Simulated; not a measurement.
## YIn: convergence with scf exx energy threshold

YIn:

```
CELL_PARAMETERS angstrom
3.81000 0.00000 0.00000
0.00000 3.81000 0.00000
0.00000 0.00000 3.81000
ATOMIC_POSITIONS crystal
In 0.00000 0.00000 0.00000
Y 0.50000 0.50000 0.50000
```

- Program: an electronic-structure code
- Task: convergence study
- Functional: HSE06
- Potentials or basis: built-in PAW
- Cutoff: 420 eV (not typed: the program's choice for these potentials)
- k mesh: 4 × 4 × 4
- Occupations: methfessel-paxton, width 0.1 eV
- Spin: no spin polarisation

These are the settings of the first run; the series varies scf exx energy threshold, with any setting tied to it.

Hardware: 2 threads of Arm Neoverse V1, with other jobs on the host.

```csv
scf exx energy threshold,"energy less the tightest run, at zero smearing (meV/atom)",SCF cycles,CPU time (s),peak memory (GiB)
0.01,0.00,17,26,0.83
0.001,0.00,17,26,0.83
0.0001,0.00,17,27,0.83
1e-05,0.00,17,28,0.83
1e-06,0.00,18,29,0.83
1e-07,0.00,19,29,0.83
```

Against the tightest run, the energy stays within 1 meV/atom from 0.01 on. The tightest run that finished is the yardstick and may itself not be fully converged.

Caveat, for the tightest run too: the k mesh is coarse (spacing up to 0.41 Å⁻¹), so the values aren't converged, least of all with exact exchange.
